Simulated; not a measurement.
# TiI2: scans of the energy surface, part 2 of 2

The task, for TiI2: relax the cell, break the symmetry and see whether a relaxation comes back and disturb the structure and relax it again.

DFT PBE+D3(BJ), scalar-relativistic, plane waves, PAW. The steps go on from the part before.

## (5) Changed: xc_grid 4, preconditioner kerker_dos

File input.yaml:

```yaml
crystal:
  lattice:
    - [3.9646652827, 0.0, 0.0]
    - [-1.9823326414, 3.4335008523, 0.0]
    - [0.0, 0.0, 6.8099197499]
  atoms:
    - { symbol: Ti, position: [0.0, 0.0, 0.0], spin: 1.71 }
    - { symbol: I, position: [0.3333333333, 0.6666666667, 0.251500872] }
    - { symbol: I, position: [0.6666666667, 0.3333333333, 0.748499128] }
basis:
  ecutwfc: 420
  xc_grid: 4
kpoints:
  mp_grid: { grid: [12, 12, 6] }
hamiltonian:
  xc: pbe
  dispersion: d3bj
scf:
  occupations: { method: gaussian, width: 0.15 }
  mixing: { preconditioner: kerker_dos }
output:
  forces: true
  eigenvalues: true
  stress: true
magnetization:
  spin_polarized: true
```

Command:

```bash
> dft run input.yaml --threads 1 --pin off --max-ram 2560MiB --backend cpu --events-out ev --progress --plain --runs-dir out
```

Log (excerpt; [...] marks lines left out):

```text
Warning: RAYON_NUM_THREADS=1 ignored (pool sized by the plan → 1); use --threads N
[...]
Pseudopotentials: kind: paw
Pseudopotential: Ti, paw, valence charge 12, recommended cutoff 420 eV (normal), Ti.paw
Pseudopotential: I, paw, valence charge 17, recommended cutoff 420 eV (normal), I.paw
Functional definition: PBE
[...]
Crystal: 3 atoms, lattice volume = 92.701 Å³
Basis set: ecut = 420 eV, 1823 PW (Γ), exchange–correlation on 108×108×192 points (64 copies of the dense FFT grid, shifted against one another)
Bands: 29, of which v1, the nominal top of the filled ones, is band 23 counted from 1 (22 counted from 0)
Symmetry: 12 space group operations
Space group: P-3m1 (ITA 164), of the structure as read, at distance tolerance 4.5e-5 Å
Magnetic group: BNS 164.85 (UNI 1315), of the structure as read, at distance tolerance 4.5e-5 Å
k-points: 100 of 864
[...]
Starting moments: Σ|m| = 1.71 μB on 1 of 3 sites
[...]
SCF converged after 13 iterations
Magnetization: 1.9929 μB (23.9964 up, 22.0036 down)
Absolute magnetization: 2.0811 μB (∫|ρ↑−ρ↓|, with the PAW one-centre terms)
Spin contamination: 0.0119 ħ² per cell (⟨S²⟩ above its minimum at these occupations)
Per-site moments (μB) at R_I (Å): [(1.554950637487661, 1.179264381684676), (-0.0032953583032127097, 1.179264381684676), (-0.0032953583032126004, 1.1792643816846764)]
Free energy (F): -17528.598756 eV
[...]
E sigma→0 (E₀):  -17528.580378 eV
Entropy (-TS):   -0.036754 eV (-12.251 meV/atom)
Fermi energy:    9.619080 eV
[...]
--- Forces (eV/Å), atoms counted from 1 ---
  atom   1  Ti     0.00000000     0.00000000    -0.00000000
  atom   2  I     -0.00000000     0.00000000    -0.00720637
  atom   3  I      0.00000000    -0.00000000     0.00720637
[...]
--- Stress (GPa, compression-positive) ---
        0.039259       0.000000      -0.000000
        0.000000       0.039259       0.000000
       -0.000000       0.000000      -0.068398
  P = ⅓ Tr σ = 0.0034 GPa (0.034 kbar)
--- Band table (eV; the first three rows and the last of 200) ---
[...]
```

Wall time 78 s (1 thread of Arm Neoverse N1, shared host); peak memory 0.75 GiB.

```csv
run,ending,energy change,pressure (GPa),gap (eV),abs. moment (μB),force (eV/Å),cycles,time
step 4,converged,0,0.0,0.00,2.08,0.01,12,82 s
variant,converged,0.0 meV/atom,0.0,0.00,2.08,0.01,13,78 s
```

Changing the numerical grids and mixing leaves the energy as it was (0.0 meV/atom).

## (6) The disturbance

All atoms moved at random, sigma 0.15 Å a component, cell strained at random, sigma 0.03. Displacements in the unstrained cell, with the mean shift removed:

```csv
atom,ux (Å),uy (Å),uz (Å)
Ti1,-0.149,0.217,0.044
I2,0.278,-0.210,-0.040
I3,-0.129,-0.007,-0.004
```

Strain (xx, yy, zz, yz, xz, xy; engineering shear): (-0.0096, -0.0041, -0.0447, -0.0122, -0.0286, -0.0466).

## (7) Single point of the disturbed structure

File input.yaml:

```yaml
crystal:
  lattice:
    - [3.9267750814, -0.0924015773, -0.0567115248]
    - [-2.0434096541, 3.465504729, 0.0073339788]
    - [-0.0974107283, -0.04169408, 6.5058297314]
  atoms:
    - { symbol: Ti, position: [-0.0059726919, 0.0632383434, 0.0064230694], spin: 1.71 }
    - { symbol: I, position: [0.3729173921, 0.6055145275, 0.2456315387] }
    - { symbol: I, position: [0.6330552998, 0.3312471291, 0.7479453919] }
basis:
  ecutwfc: 420
kpoints:
  mp_grid: { grid: [12, 12, 6] }
hamiltonian:
  xc: pbe
  dispersion: d3bj
scf:
  occupations: { method: gaussian, width: 0.15 }
output:
  forces: true
  stress: true
  eigenvalues: true
  populations: true
magnetization:
  spin_polarized: true
```

Command:

```bash
> dft run input.yaml --threads 1 --pin off --max-ram 2560MiB --backend cpu --events-out ev --progress --plain --runs-dir out
```

Log:

```text
Warning: RAYON_NUM_THREADS=1 ignored (pool sized by the plan → 1); use --threads N
[... 9 set-up lines as earlier in the session ...]
Crystal: 3 atoms, lattice volume = 87.282 Å³
Basis set: ecut = 420 eV, 1721 PW (Γ), exchange–correlation on 54×54×90 points (8 copies of the dense FFT grid, shifted against one another)
Bands: 29, of which v1, the nominal top of the filled ones, is band 23 counted from 1 (22 counted from 0)
Symmetry: 1 space group operations
Space group: P1 (ITA 1), of the structure as read, at distance tolerance 4.4e-5 Å
Magnetic group: BNS 1.1 (UNI 1), of the structure as read, at distance tolerance 4.4e-5 Å
k-points: 436 of 864 (time reversal used)
[... 5 set-up lines as earlier in the session ...]
Initial density: superposition of atomic densities (chi_scale 0.1, normalization cell, long waves kept (reshape's long-wave potential 0.05 eV rms))
Starting moments: Σ|m| = 1.71 μB on 1 of 3 sites
[... 2 set-up lines as earlier in the session ...]
SCF iter   1: F=—  HF=-17528.141470 eV  |F-HF|=—  |Δ(HF+E_count)|=         —  Δρ=4.65e-2 (↑4.65e-2 ↓2.63e-2)  dr2=1.22e1  dr2_m=1.61e-1  M=2.000 μB ∫|m|=2.187 μB  β_m=0.30  ethr=3.10e-3  ⟨swp⟩=6.1  Hψ=122954  notcnv=0
Mixer restart at iter 1: flushing history
preconditioner: auto → Kerker (q_TF=auto, 2.452 Å⁻¹)  [metal: Δε(μ)=0.002 eV  Ē_g=8.123 eV  σ=0.150 eV  W_gap=0.01  n_scr=22 (ndim 8)  ℏωp=16.9 eV  f_vac=0.026  D(μ)=3.97/eV (n_scr^D=34)]
spin=Collinear: Kerker preconditioning applied to the charge; magnetization (m = ρ↑ − ρ↓) channel mixes plain (no charge-response kernel on spin).
SCF iter   2: F=—  HF=-17528.455008 eV  |F-HF|=—  |Δ(HF+E_count)|=   3.14e-1  Δρ=2.76e-2 (↑2.76e-2 ↓1.94e-2)  dr2=6.64e0  dr2_m=4.81e-2  M=1.998 μB ∫|m|=2.134 μB  β_m=0.56  ethr=3.10e-3  ⟨swp⟩=3.9  Hψ=59096  notcnv=0  defer=871
```

Wall time 2.6 min (1 thread of Arm Neoverse N1, shared host).

It was stopped at the time limit.

## (8) Breaking the symmetry

All atoms moved at random, sigma 0.05 Å a component. Displacements in the unstrained cell, with the mean shift removed:

```csv
atom,ux (Å),uy (Å),uz (Å)
Ti1,0.012,-0.022,-0.046
I2,0.039,0.017,0.015
I3,-0.051,0.006,0.031
```

## (9) Single point of the disturbed structure

File input.yaml:

```yaml
crystal:
  lattice:
    - [3.9646652827, 0.0, 0.0]
    - [-1.9823326414, 3.4335008523, 0.0]
    - [0.0, 0.0, 6.8099197499]
  atoms:
    - { symbol: Ti, position: [-0.0001553751, -0.0064584741, -0.0067472428], spin: 1.71 }
    - { symbol: I, position: [0.3454934211, 0.6714763725, 0.2536768537] }
    - { symbol: I, position: [0.654661954, 0.3349821016, 0.7530703891] }
basis:
  ecutwfc: 420
kpoints:
  mp_grid: { grid: [12, 12, 6] }
hamiltonian:
  xc: pbe
  dispersion: d3bj
scf:
  occupations: { method: gaussian, width: 0.15 }
output:
  forces: true
  stress: true
  eigenvalues: true
  populations: true
magnetization:
  spin_polarized: true
```

Command:

```bash
> dft run input.yaml --threads 1 --pin off --max-ram 2560MiB --backend cpu --events-out ev --progress --plain --runs-dir out
```

Log:

```text
Warning: RAYON_NUM_THREADS=1 ignored (pool sized by the plan → 1); use --threads N
[... 9 set-up lines as earlier in the session ...]
Crystal: 3 atoms, lattice volume = 92.701 Å³
Basis set: ecut = 420 eV, 1823 PW (Γ), exchange–correlation on 54×54×96 points (8 copies of the dense FFT grid, shifted against one another)
Bands: 29, of which v1, the nominal top of the filled ones, is band 23 counted from 1 (22 counted from 0)
[... 1 set-up line as earlier in the session ...]
Space group: P1 (ITA 1), of the structure as read, at distance tolerance 4.5e-5 Å
Magnetic group: BNS 1.1 (UNI 1), of the structure as read, at distance tolerance 4.5e-5 Å
k-points: 436 of 864 (time reversal used)
[... 5 set-up lines as earlier in the session ...]
Initial density: superposition of atomic densities (chi_scale 0.1, normalization cell, long waves kept (reshape's long-wave potential 0.08 eV rms))
Starting moments: Σ|m| = 1.71 μB on 1 of 3 sites
[... 2 set-up lines as earlier in the session ...]
SCF iter   1: F=—  HF=-17529.345734 eV  |F-HF|=—  |Δ(HF+E_count)|=         —  Δρ=4.45e-2 (↑4.45e-2 ↓2.37e-2)  dr2=1.20e1  dr2_m=1.83e-1  M=2.000 μB ∫|m|=2.214 μB  β_m=0.30  ethr=3.10e-3  ⟨swp⟩=6.1  Hψ=122597  notcnv=0
Mixer restart at iter 1: flushing history
preconditioner: auto → Kerker (q_TF=auto, 2.428 Å⁻¹)  [metal: Δε(μ)=0.000 eV  Ē_g=7.724 eV  σ=0.150 eV  W_gap=0.00  n_scr=22 (ndim 8)  ℏωp=16.4 eV  f_vac=0.037  D(μ)=5.30/eV (n_scr^D=42)]
spin=Collinear: Kerker preconditioning applied to the charge; magnetization (m = ρ↑ − ρ↓) channel mixes plain (no charge-response kernel on spin).
SCF iter   2: F=—  HF=-17529.391312 eV  |F-HF|=—  |Δ(HF+E_count)|=   4.56e-2  Δρ=2.57e-2 (↑2.57e-2 ↓1.72e-2)  dr2=6.31e0  dr2_m=5.45e-2  M=1.998 μB ∫|m|=2.145 μB  β_m=0.54  ethr=3.10e-3  ⟨swp⟩=3.7  Hψ=54133  notcnv=0  defer=872
Error: SIGTERM received: cancelled by the caller after 2 completed SCF iterations
```

Run time: 2.1 min. Hardware: 1 thread of Arm Neoverse N1, shared host.

Time ran out before the run ended; nothing from it is used below.

## (10) Breaking the symmetry

Cell sheared at random, sigma 0.03, atoms nudged by 0.01 Å. Displacements in the unstrained cell, with the mean shift removed:

```csv
atom,ux (Å),uy (Å),uz (Å)
Ti1,-0.005,-0.001,0.007
I2,0.000,-0.003,-0.009
I3,0.005,0.004,0.002
```

Strain (xx, yy, zz, yz, xz, xy; engineering shear): (-0.0150, 0.0064, 0.0086, -0.0177, 0.1053, 0.0413).

## (11) The disturbed cell, one point

File input.yaml:

```yaml
crystal:
  lattice:
    - [3.9051658134, 0.0817919665, 0.2086571875]
    - [-1.8817489859, 3.4146274127, -0.1346771713]
    - [0.3584006722, -0.0601926099, 6.8684402375]
  atoms:
    - { symbol: Ti, position: [-0.001413306, -0.000296032, 0.0009939333], spin: 1.71 }
    - { symbol: I, position: [0.332838022, 0.6657434148, 0.2502084497] }
    - { symbol: I, position: [0.668575284, 0.3345526172, 0.7487976169] }
basis:
  ecutwfc: 420
kpoints:
  mp_grid: { grid: [12, 12, 6] }
hamiltonian:
  xc: pbe
  dispersion: d3bj
scf:
  occupations: { method: gaussian, width: 0.15 }
output:
  forces: true
  stress: true
  eigenvalues: true
  populations: true
magnetization:
  spin_polarized: true
```

Command:

```bash
> dft run input.yaml --threads 1 --pin off --max-ram 2560MiB --backend cpu --events-out ev --progress --plain --runs-dir out
```

Log:

```text
Warning: RAYON_NUM_THREADS=1 ignored (pool sized by the plan → 1); use --threads N
[... 9 set-up lines as earlier in the session ...]
Crystal: 3 atoms, lattice volume = 92.378 Å³
Basis set: ecut = 420 eV, 1827 PW (Γ), exchange–correlation on 54×54×96 points (8 copies of the dense FFT grid, shifted against one another)
Bands: 29, of which v1, the nominal top of the filled ones, is band 23 counted from 1 (22 counted from 0)
[... 2 set-up lines as earlier in the session ...]
Magnetic group: BNS 1.1 (UNI 1), of the structure as read, at distance tolerance 4.5e-5 Å
k-points: 436 of 864 (time reversal used)
[... 6 set-up lines as earlier in the session ...]
Starting moments: Σ|m| = 1.71 μB on 1 of 3 sites
[... 2 set-up lines as earlier in the session ...]
SCF iter   1: F=—  HF=-17529.317016 eV  |F-HF|=—  |Δ(HF+E_count)|=         —  Δρ=4.48e-2 (↑4.48e-2 ↓2.39e-2)  dr2=1.22e1  dr2_m=1.84e-1  M=1.999 μB ∫|m|=2.215 μB  β_m=0.30  ethr=3.10e-3  ⟨swp⟩=6.1  Hψ=122664  notcnv=0
Mixer restart at iter 1: flushing history
preconditioner: auto → Kerker (q_TF=auto, 2.429 Å⁻¹)  [metal: Δε(μ)=0.001 eV  Ē_g=7.708 eV  σ=0.150 eV  W_gap=0.00  n_scr=22 (ndim 8)  ℏωp=16.4 eV  f_vac=0.038  D(μ)=4.39/eV (n_scr^D=36)]
spin=Collinear: Kerker preconditioning applied to the charge; magnetization (m = ρ↑ − ρ↓) channel mixes plain (no charge-response kernel on spin).
```

Run time: 1.9 min. Hardware: 1 thread of Arm Neoverse N1, shared host.

The run hit its time limit, so its numbers aren't used.

## (12) Outcome

The summary covers parts 1 to 2. Changes of volume or cell count from the first structure of part 1.

| quantity | value |
| --- | --- |
| relaxed cell | a = 3.965 Å, b = 3.965 Å, c = 6.810 Å, α = 90.00°, β = 90.00°, γ = 120.00° |
| space group (0.01 Å) | P-3m1 (No. 164) |
| volume | 30.90 Å³/atom |
| total moment | 2.00 μB/cell |
| all atoms moved at random, sigma 0.15 A a component, cell strained at random, sigma 0.03 | timeout |
| all atoms moved at random, sigma 0.05 A a component | timeout |
| cell sheared at random, sigma 0.03, atoms nudged by 0.01 A | timeout |
| step 5, run with xc_grid 4, preconditioner kerker_dos (against step 4) | 0.0 meV/atom |

What this shows: Relaxation lowered the volume by 5.7 %. The shape changed too: the edges of the input's cell moved by +2.7, +2.7, -10.6 %. Test of stability by relaxation, step 6: this part did not finish, so it gives no result. Symmetry broken, then relaxed, step 8: this part did not finish, so it gives no result. Test of stability by relaxation, step 10: this part did not finish, so it gives no result. The runs treat I without spin-orbit coupling.
